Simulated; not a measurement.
# Cu2As: a trial structure relaxed, part 2 of 2

Aim: relax Cu2As from this start, structure listed in a database for this formula (P4/nmm, No. 129), and see where it ends.

DFT PBE, scalar-relativistic, plane waves, PAW.

## 4. Full relaxation

File input.yaml:

```yaml
crystal:
  lattice:
    - [3.8183924594, 0.0, 0.0]
    - [0.0, 3.8183924594, 0.0]
    - [0.0, 0.0, 5.9198293843]
  atoms:
    - { symbol: Cu, position: [0.5, 0.5, 0.0] }
    - { symbol: Cu, position: [0.0, 0.0, 0.0] }
    - { symbol: Cu, position: [0.5, 0.0, 0.2989792892] }
    - { symbol: Cu, position: [0.0, 0.5, 0.7010207108] }
    - { symbol: As, position: [0.5, 0.0, 0.7132013154] }
    - { symbol: As, position: [0.0, 0.5, 0.2867986846] }
basis:
  ecutwfc: 420
kpoints:
  mp_grid: { grid: [10, 10, 6] }
hamiltonian:
  xc: pbe
scf:
  occupations: { method: gaussian, width: 0.1 }
output:
  forces: true
  stress: true
  eigenvalues: true
relax:
  adjacent_minimum: "off"
  f_tol: 0.01
  max_steps: 80
  cell: { stress_tol: 0.05 }
```

Launch:

```sh
dft run input.yaml --threads 1 --pin off --max-ram 2560MiB --backend cpu --events-out ev --progress --plain --runs-dir out
```

The program printed, shortened:

```text
Warning: RAYON_NUM_THREADS=1 ignored (pool sized by the plan → 1); use --threads N
[...]
Pseudopotentials: kind: paw
Pseudopotential: Cu, paw, valence charge 19, recommended cutoff 420 eV (normal), Cu.paw
Pseudopotential: As, paw, valence charge 15, recommended cutoff 420 eV (normal), As.paw
Functional definition: PBE
[...]
Crystal: 6 atoms, lattice volume = 86.312 Å³
Basis set: ecut = 420 eV, 1699 PW (Γ), exchange–correlation on 54×54×80 points (8 copies of the dense FFT grid, shifted against one another)
Bands: 64, of which v1, the nominal top of the filled ones, is band 53 counted from 1 (52 counted from 0)
Symmetry: 16 space group operations
Space group: P4/nmm (ITA 129), of the structure as read, at distance tolerance 4.4e-5 Å
k-points: 84 of 600
[...]
SCF iter   1: F=—  HF=-36212.847834 eV  |F-HF|=—  |Δ(HF+E_count)|=         —  Δρ=2.52e-3  dr2=3.71e-3  ethr=1.77e-3  ⟨swp⟩=5.0  Hψ=16679  notcnv=0  defer=141
[...]
        0.000000       0.000000       0.046204
  P = ⅓ Tr σ = 0.0039 GPa (0.039 kbar)
--- Band table (eV; the first three rows and the last of 84) ---
[...]
--- Relaxed structure (3 steps of the walk, 3 accepted, 1 SCFs on fresh bases) ---
  F+E_penalty+E_count = -36212.84930332 eV   max|allowed force component| = 3.087e-3 eV/Å   (the final SCF, on the basis selected at the relaxed cell)
  cell:  # Å, volume = 86.6124 Å³
    - [3.81993324838789, -5.2001311693912544e-36, 0.0]
    - [-5.2001311693912544e-36, 3.81993324838789, 0.0]
    - [0.0, 0.0, 5.93565350951341]
  atoms:
    - { symbol: Cu, position: [0.5000000000000001, 0.5000000000000001, 0.0] }
    - { symbol: Cu, position: [2.8322253782326985e-37, 9.85121870689634e-38, 0.0] }
    - { symbol: Cu, position: [0.5000000000000001, -9.851218706896351e-38, 0.29940786664675323] }
    - { symbol: Cu, position: [2.5859449105602877e-37, 0.5000000000000001, 0.7005921333532464] }
    - { symbol: As, position: [0.5000000000000001, -9.851218706896351e-38, 0.7114156306552709] }
    - { symbol: As, position: [-1.5146248761853124e-36, 0.5000000000000001, 0.28858436934472875] }
```

Wall time 1.9 min (1 thread of Intel Xeon Platinum 8488C (Sapphire Rapids), shared host); peak memory 0.65 GiB.

The steps of the relaxation:

| step | energy from step 1 (eV/cell) | largest force component (eV/Å) | pressure (GPa) | volume (Å³) |
| --- | --- | --- | --- | --- |
| 1 | 0.0000 | 0.1216 | 0.55 | 86.31 |
| 2 | -0.0016 | 0.0454 | 0.16 | 86.54 |
| 3 | -0.0018 | 0.0031 | 0.01 | 86.61 |
| 4 | -0.0020 | 0.0031 | 0.00 | 86.61 |

Step 1 is the start. Step 4 repeats the geometry before it on a plane-wave basis chosen anew for that cell, so its energy need not be comparable with the rows above.

|  | before | after | change |
| --- | --- | --- | --- |
| a (Å) | 3.818 | 3.820 | 0.0 % |
| b (Å) | 3.818 | 3.820 | 0.0 % |
| c (Å) | 5.920 | 5.936 | +0.3 % |
| volume (Å³/atom) | 14.39 | 14.44 | +0.3 % |
| shortest distance (Å) | 2.452 | 2.446 | -0.3 % |
| space group (0.01 Å) | P4/nmm | P4/nmm | same |

The run keeps the 16 symmetry operations of the start, so it could not have lowered the symmetry.

## 5. Results

What follows sums up all 2 parts. Changes of volume or cell count from the first structure of part 1.

Formation energies count from the elements, computed with the same settings in runs not shown here.

| quantity | value |
| --- | --- |
| cell | a = 3.820 Å, b = 3.820 Å, c = 5.936 Å, α = 90.00°, β = 90.00°, γ = 90.00° |
| space group | P4/nmm (No. 129) |
| volume | 14.44 Å³/atom |
| gap on the mesh | none (metal) |
| formation energy from the elements | +0.021 eV/atom |

In words: The space group stayed P4/nmm, and from the first guess the volume went from 13.95 to 14.44 Å³/atom. The formation energy of +0.02 eV/atom is positive, so the elements lie lower than this structure; another structure of the compound can lie lower.
